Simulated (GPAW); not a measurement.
PbF2 (Fluorocronite) in GPAW: the effect of target pressure

The system is PbF2 (Fluorocronite).

```xyz
3
Lattice="0.0000 2.9637 2.9637 2.9637 0.0000 2.9637 2.9637 2.9637 0.0000" Properties=species:S:1:pos:R:3 pbc="T T T"
Pb    0.0000    0.0000    0.0000
F     4.4455    4.4455    4.4455
F     1.4818    1.4818    1.4818
```

Alike in all runs:

| Quantity | Value |
| --- | --- |
| Program | GPAW 26.7.0 |
| Task | relaxation of cell and atoms |
| Functional | PBEsol |
| Potentials or basis | PAW data sets generated in the run's folder for this functional |
| Cutoff | 800 eV |
| Basis | pw |
| k mesh | 8 × 8 × 8 |
| Occupations | fermi-dirac, width 0.05 eV |
| Spin | no spin polarisation |

Each run relaxes the cell or the atoms first.

| target pressure | target pressure | relaxed volume (Å³/atom) | gap on the mesh (eV) |
| --- | --- | --- | --- |
| 0 GPa | - | ? | ? |
| 2 GPa | 2 GPa | 16.40 | 4.21 |
| 5 GPa | 5 GPa | 15.91 | 4.19 |
| 10 GPa | 10 GPa | 15.22 | 4.15 |
| 20 GPa | 20 GPa | 14.21 | 4.08 |
| 30 GPa | 30 GPa | 13.46 | 3.95 |

**Question.** What does the run with target pressure 0 GPa give?

**Answer.** Relaxed volume 16.76 Å³/atom; gap on the mesh 4.22 eV.

Worked out: In Murnaghan's law V^(-B') rises as a straight line in P. The other rows fit best with B' = 4.1, V0 = 16.78 Å³/atom and B0 = 84 GPa, which gives 16.78 Å³/atom at 0 GPa, against the run's 16.76. A parabola through the other rows of the gap on the mesh, of slope -0.00396 eV per GPa there, extrapolates to 4.21 eV, against the run's 4.22.

Caveats: the real-space grid changes only in steps as the cell moves; spin-orbit coupling is left out, which as a rule narrows the gap of such compounds by several tenths of an eV; the volume moved by over 15 % at a fixed basis, so the end points are rough (some runs).

A k mesh can miss the band edges.

Runs at the PBE level aren't shown here.

Cost: 6 timed runs behind this (PBEsol cell relaxation; inputs of 3 atoms) needed 1.9 to 3.1 min of wall time each (median 2.5 min), on one thread of Arm Neoverse V1. The hosts were shared with other jobs.
